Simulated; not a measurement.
**CH₆N₂Si: single points with varied inputs**

Aim: run CH₆N₂Si under a spread of inputs, and see what each costs and gives.

Program: an electronic-structure code, Gaussian basis. Level of theory: the settings change from run to run. These are calculated values, not measurements.

### Step 1. The relaxed structure

The geometry comes from an earlier relaxation with PBE0-D4 in a triple-zeta def2 set; it is a stationary point, not always the lowest conformer.

SMILES `C=N[SiH2]N`, 10 atoms, charge 0, spin multiplicity 1.

Atoms are counted from 1 here; the program's logs count them from 0.

Bond lengths: C1–N2 1.257 Å, C1–H5 1.097 Å, C1–H6 1.104 Å, N2–Si3 1.750 Å, Si3–N4 1.708 Å, Si3–H7 1.493 Å, Si3–H8 1.482 Å, N4–H9 1.007 Å, N4–H10 1.007 Å. Angles: N2–C1–H5 120.7°, N2–C1–H6 124.1°, H5–C1–H6 115.3°, C1–N2–Si3 123.1°, N2–Si3–N4 114.0°, N2–Si3–H7 109.5°, N2–Si3–H8 105.7°, N4–Si3–H7 107.4°, N4–Si3–H8 108.3°, H7–Si3–H8 112.0°, Si3–N4–H9 120.3°, Si3–N4–H10 120.1°, H9–N4–H10 111.0°.

### Step 2. BHLYP/def2-SVP

Set apart from the defaults: finite nuclei, D4 dispersion.

File in.yaml:

```yaml
crystal:
  periodic: [false, false, false]
  atoms:
    - {symbol: C, position_ang: [-1.766502, 0.839376, -0.369150]}
    - {symbol: N, position_ang: [-0.770791, 0.210531, -0.808936]}
    - {symbol: Si, position_ang: [0.311772, -0.704306, 0.217970]}
    - {symbol: N, position_ang: [1.948135, -0.229008, 0.101617]}
    - {symbol: H, position_ang: [-2.420559, 1.398324, -1.049941]}
    - {symbol: H, position_ang: [-2.051929, 0.878797, 0.696213]}
    - {symbol: H, position_ang: [-0.099747, -0.543700, 1.644387]}
    - {symbol: H, position_ang: [0.201475, -2.111126, -0.236020]}
    - {symbol: H, position_ang: [2.469744, -0.407542, -0.741292]}
    - {symbol: H, position_ang: [2.261402, 0.617454, 0.548153]}
basis:
  gaussian: {orbitals: def2-SVP, nuclear_model: gaussian}
hamiltonian: {xc: {name: BHLYP}, dispersion: d4}
```

Run with:

```bash
$ dft run in.yaml --threads 2 --pin off --events-out ev --progress --plain --max-ram 4352MiB
```

Standard output:

```text
Functional definition: BHLYP
  name "BHLYP"
  cite "Becke, J. Chem. Phys. 98, 1372 (1993) doi:10.1063/1.464304"
  cite "Becke, Phys. Rev. A 38, 3098 (1988) doi:10.1103/PhysRevA.38.3098"
  cite "Lee, Yang & Parr, Phys. Rev. B 37, 785 (1988) doi:10.1103/PhysRevB.37.785"
  parameter a = 0.5
  exchange = (1 - a)*b88_x + a*exact_x
  correlation = lyp_c
1128 factors; their error is unknown
mean field evaluation 1: about -11978.8277 eV, gradient 5.2e1 eV
mean field evaluation 2: about -11977.9895 eV, gradient 5.5e1 eV
mean field evaluation 4: about -11984.4355 eV, gradient 2.9e0 eV
mean field evaluation 8: about -11984.4539 eV, gradient 4.3e-2 eV
mean field evaluation 16: about -11984.6027 eV, gradient 4.0e-5 eV
mean field -11984.60266831 eV, -440.4260246050 hartree, gradient 4.0e-5 eV, S^2 0.000000; 0 other end points of the search recorded, 0 dependent functions left out
reference -11984.60283530 eV, -440.4260307418 hartree; 20, 20 occupied and 70, 70 virtual orbitals, 1128 factors
Total energy: -11984.81666404 eV, -440.4338888029 hartree
```

Run time: 0.95 s. Hardware: 2 threads of Intel Xeon Platinum 8488C, shared host.

### Step 3. BLYP/6-31++G**

Options: coordinates scaled by 1.05, high accuracy, the search for lower states set to light.

File in.yaml:

```yaml
crystal:
  periodic: [false, false, false]
  atoms:
    - {symbol: C, position_ang: [-1.854827, 0.881345, -0.387608]}
    - {symbol: N, position_ang: [-0.809330, 0.221057, -0.849383]}
    - {symbol: Si, position_ang: [0.327360, -0.739521, 0.228869]}
    - {symbol: N, position_ang: [2.045542, -0.240459, 0.106697]}
    - {symbol: H, position_ang: [-2.541587, 1.468240, -1.102438]}
    - {symbol: H, position_ang: [-2.154525, 0.922736, 0.731024]}
    - {symbol: H, position_ang: [-0.104734, -0.570885, 1.726607]}
    - {symbol: H, position_ang: [0.211548, -2.216682, -0.247821]}
    - {symbol: H, position_ang: [2.593231, -0.427919, -0.778356]}
    - {symbol: H, position_ang: [2.374472, 0.648327, 0.575560]}
basis:
  gaussian: {orbitals: "6-31++G**"}
hamiltonian: {xc: {name: BLYP}}
accuracy: high
scf: {lower_state_search: light}
output: {forces: true}
```

Same command.

Standard output, cut to the lines that bear on the results:

```text
Functional definition: BLYP
  name "BLYP"
  cite "Becke, Phys. Rev. A 38, 3098 (1988) doi:10.1103/PhysRevA.38.3098"
  cite "Lee, Yang & Parr, Phys. Rev. B 37, 785 (1988) doi:10.1103/PhysRevB.37.785"
[...]
2514 factors; integrals over basis functions are off by at most 3.9e-9 eV
[...]
mean field -11990.68761896 eV, -440.6496424169 hartree, gradient 9.1e-8 eV, S^2 0.000000; 0 other end points of the search recorded, 0 dependent functions left out
[...]
reference -11990.68768290 eV, -440.6496447667 hartree; 20, 20 occupied and 96, 96 virtual orbitals, 2514 factors
Total energy: -11990.68768290 eV, -440.6496447667 hartree
Atom 0 at    -1.854827     0.881345    -0.387608 Å, force     0.893776    -0.585431    -0.223314 eV/Å
Atom 1 at    -0.809330     0.221057    -0.849383 Å, force    -1.379971     0.778376     1.064908 eV/Å
Atom 2 at     0.327360    -0.739521     0.228869 Å, force     0.080429     0.053367     0.104372 eV/Å
Atom 3 at     2.045542    -0.240459     0.106697 Å, force     0.058068     0.418744    -0.352821 eV/Å
Atom 4 at    -2.541587     1.468240    -1.102438 Å, force     0.865138    -0.716632     0.780484 eV/Å
Atom 5 at    -2.154525     0.922736     0.731024 Å, force     0.293889    -0.027040    -1.197366 eV/Å
Atom 6 at    -0.104734    -0.570885     1.726607 Å, force     0.326009    -0.100067    -0.913989 eV/Å
Atom 7 at     0.211548    -2.216682    -0.247821 Å, force     0.117522     1.012410     0.272833 eV/Å
Atom 8 at     2.593231    -0.427919    -0.778356 Å, force    -0.775244     0.321114     1.162446 eV/Å
Atom 9 at     2.374472     0.648327     0.575560 Å, force    -0.479616    -1.154842    -0.697554 eV/Å
Dipole moment:    -0.000859     0.229941     0.123495 e Å
```

Wall time 5.5 s (2 threads of Intel Xeon Platinum 8488C, shared host); peak memory 0.37 GiB.

Largest force 1.909 eV/Å, dipole 1.25 D.

### Step 4. wB97M-V/x2c-TZVPPall

Options: coordinates scaled by 1.12, a grid of angular degree 11.

File in.yaml:

```yaml
crystal:
  periodic: [false, false, false]
  atoms:
    - {symbol: C, position_ang: [-1.978482, 0.940101, -0.413448]}
    - {symbol: N, position_ang: [-0.863286, 0.235795, -0.906009]}
    - {symbol: Si, position_ang: [0.349184, -0.788823, 0.244127]}
    - {symbol: N, position_ang: [2.181911, -0.256489, 0.113811]}
    - {symbol: H, position_ang: [-2.711027, 1.566123, -1.175934]}
    - {symbol: H, position_ang: [-2.298160, 0.984252, 0.779759]}
    - {symbol: H, position_ang: [-0.111716, -0.608944, 1.841714]}
    - {symbol: H, position_ang: [0.225652, -2.364461, -0.264342]}
    - {symbol: H, position_ang: [2.766113, -0.456447, -0.830247]}
    - {symbol: H, position_ang: [2.532770, 0.691549, 0.613931]}
basis:
  gaussian: {orbitals: x2c-TZVPPall, final_grid: {core_spheres: 5, valence_spheres: 4, degree: 11}}
hamiltonian: {xc: {name: wB97M-V}}
```

Same command.

Standard output, cut to the lines that bear on the results:

```text
Functional definition: wB97M-V
  name "wB97M-V"
  cite "Mardirossian & Head-Gordon, J. Chem. Phys. 144, 214110 (2016) doi:10.1063/1.4952647"
  cite "Becke, J. Chem. Phys. 107, 8554 (1997) doi:10.1063/1.475007"
  cite "Vydrov & Van Voorhis, J. Chem. Phys. 133, 244103 (2010) doi:10.1063/1.3521275"
  # Of w^i u^j: cxij and so on, Table III.
[...]
  gx(w, u) = 1 - cx + cx01*u + cx10*w
  gss(w, u) = css00 + css04*u^4 + css10*w + css20*w^2 + css43*w^4*u^3
  gos(w, u) = cos00 + cos10*w + (cos20 + cos21*u)*w^2 + (cos60 + cos61*u)*w^6
[...]
      + integral(e_c_pw_mod_opposite_spin*gos(b97_w_opposite, b97_u_opposite)) + vv10(b, c)
1146 factors; their error is unknown
277 factors; integrals over basis functions are off by at most 1.8e-5 eV
[...]
mean field -12007.79687923 eV, -441.2783961345 hartree, gradient 2.7e-5 eV, S^2 0.000000; 0 other end points of the search recorded, 0 dependent functions left out
reference -12007.79690759 eV, -441.2783971769 hartree; 20, 20 occupied and 199, 199 virtual orbitals, 1146 factors
Total energy: -12007.79690759 eV, -441.2783971769 hartree
Relativity: scalar
```

It took 4.1 s on 2 threads of Intel Xeon Platinum 8488C, shared host; peak memory 0.4 GiB.

### Step 5. PBE0-DH/def2-mTZVP

Options: charge -1, multiplicity 2.

File in.yaml:

```yaml
crystal:
  periodic: [false, false, false]
  atoms:
    - {symbol: C, position_ang: [-1.766502, 0.839376, -0.369150]}
    - {symbol: N, position_ang: [-0.770791, 0.210531, -0.808936]}
    - {symbol: Si, position_ang: [0.311772, -0.704306, 0.217970]}
    - {symbol: N, position_ang: [1.948135, -0.229008, 0.101617]}
    - {symbol: H, position_ang: [-2.420559, 1.398324, -1.049941]}
    - {symbol: H, position_ang: [-2.051929, 0.878797, 0.696213]}
    - {symbol: H, position_ang: [-0.099747, -0.543700, 1.644387]}
    - {symbol: H, position_ang: [0.201475, -2.111126, -0.236020]}
    - {symbol: H, position_ang: [2.469744, -0.407542, -0.741292]}
    - {symbol: H, position_ang: [2.261402, 0.617454, 0.548153]}
basis:
  gaussian: {orbitals: def2-mTZVP}
total_charge: -1
magnetization: {spin_polarized: true, initial_magnetization: 1}
hamiltonian: {xc: {name: PBE0-DH}}
output: {forces: true}
```

Same command.

Standard output, cut to the lines that bear on the results:

```text
Functional definition: PBE0-DH
  name "PBE0-DH"
  cite "Brémond & Adamo, J. Chem. Phys. 135, 024106 (2011) doi:10.1063/1.3604569"
  cite "Perdew, Burke & Ernzerhof, Phys. Rev. Lett. 77, 3865 (1996) doi:10.1103/PhysRevLett.77.3865"
[...]
884 factors; integrals over basis functions are off by at most 1.1e-3 eV
[...]
mean field -11980.95614010 eV, -440.2920171648 hartree, gradient 5.6e-6 eV, S^2 0.754879; 3 other end points of the search recorded, 0 dependent functions left out
8 core orbitals not correlated: weight in the atoms' cores, before any rotation towards them, 1.000 or more for the frozen orbitals, at most 0.000 for the correlated occupied ones
reference -11980.95616113 eV, -440.2920179377 hartree; 13, 12 occupied and 76, 77 virtual orbitals, 884 factors
second order -19.31596406 eV of doubles, -0.00000000 eV of singles
[...]
Total energy: -11983.37065664 eV, -440.3807490110 hartree
Atom 0 at    -1.766502     0.839376    -0.369150 Å, force    -4.498401     2.952889     1.695426 eV/Å
Atom 1 at    -0.770791     0.210531    -0.808936 Å, force     5.583933    -3.942580    -0.461191 eV/Å
Atom 2 at     0.311772    -0.704306     0.217970 Å, force    -2.723015     1.685886    -2.161083 eV/Å
Atom 3 at     1.948135    -0.229008     0.101617 Å, force     1.373689    -0.386651     0.427308 eV/Å
Atom 4 at    -2.420559     1.398324    -1.049941 Å, force    -0.082345     0.028068     0.139846 eV/Å
Atom 5 at    -2.051929     0.878797     0.696213 Å, force    -0.147660     0.149494    -0.010918 eV/Å
Atom 6 at    -0.099747    -0.543700     1.644387 Å, force     0.163034    -0.191768     0.340152 eV/Å
Atom 7 at     0.201475    -2.111126    -0.236020 Å, force     0.528449    -0.446827     0.204356 eV/Å
Atom 8 at     2.469744    -0.407542    -0.741292 Å, force    -0.076285     0.086271    -0.050258 eV/Å
Atom 9 at     2.261402     0.617454     0.548153 Å, force    -0.121399     0.065219    -0.123638 eV/Å
Dipole moment:     0.873673    -0.121903     0.258078 e Å
```

Wall time 8 s (2 threads of Intel Xeon Platinum 8488C, shared host); peak memory 0.32 GiB.

Largest force 6.851 eV/Å, ⟨S²⟩ 0.755.

### Step 6. wB97/cc-pVDZ

Changes to in.yaml since step 5:

```diff
@@ -14,6 +14,4 @@
 basis:
-  gaussian: {orbitals: def2-mTZVP}
-total_charge: -1
-magnetization: {spin_polarized: true, initial_magnetization: 1}
-hamiltonian: {xc: {name: PBE0-DH}}
+  gaussian: {orbitals: cc-pVDZ}
+hamiltonian: {xc: {name: wB97}}
 output: {forces: true}
```

Same command.

Standard output, cut to the lines that bear on the results:

```text
Functional definition: wB97
  name "wB97"
  cite "Chai & Head-Gordon, J. Chem. Phys. 128, 084106 (2008) doi:10.1063/1.2834918"
  cite "Becke, J. Chem. Phys. 107, 8554 (1997) doi:10.1063/1.475007"
[...]
  # The coefficients of nought are those of the uniform gas.
[...]
      + integral(e_c_pw_opposite_spin*poly(b97_u_opposite, 1, cos1, cos2, cos3, cos4))
1162 factors; their error is unknown
369 factors; integrals over basis functions are off by at most 2.0e-5 eV
[...]
mean field -11991.47566279 eV, -440.6786024933 hartree, gradient 2.5e-5 eV, S^2 0.000000; 0 other end points of the search recorded, 0 dependent functions left out
[...]
reference -11991.47565342 eV, -440.6786021489 hartree; 20, 20 occupied and 70, 70 virtual orbitals, 1162 factors
Total energy: -11991.47565342 eV, -440.6786021489 hartree
Atom 0 at    -1.766502     0.839376    -0.369150 Å, force    -0.251924     0.151741     0.151079 eV/Å
Atom 1 at    -0.770791     0.210531    -0.808936 Å, force     0.109270     0.048354    -0.764933 eV/Å
Atom 2 at     0.311772    -0.704306     0.217970 Å, force    -0.193111    -0.403475     0.338711 eV/Å
Atom 3 at     1.948135    -0.229008     0.101617 Å, force     0.469531    -0.097439     0.156128 eV/Å
Atom 4 at    -2.420559     1.398324    -1.049941 Å, force    -0.218349     0.181589    -0.213269 eV/Å
Atom 5 at    -2.051929     0.878797     0.696213 Å, force    -0.100426     0.019614     0.356806 eV/Å
Atom 6 at    -0.099747    -0.543700     1.644387 Å, force    -0.074985     0.019512     0.222336 eV/Å
Atom 7 at     0.201475    -2.111126    -0.236020 Å, force    -0.015615    -0.216044    -0.055384 eV/Å
Atom 8 at     2.469744    -0.407542    -0.741292 Å, force     0.167044    -0.020954    -0.310092 eV/Å
Atom 9 at     2.261402     0.617454     0.548153 Å, force     0.108566     0.317104     0.118618 eV/Å
Dipole moment:     0.042500     0.261791     0.089972 e Å
```

Run time: 3.1 s. Hardware: 2 threads of Intel Xeon Platinum 8488C, shared host.

Largest force 0.774 eV/Å, dipole 1.35 D.

(Part 1 of 2 ends here.)
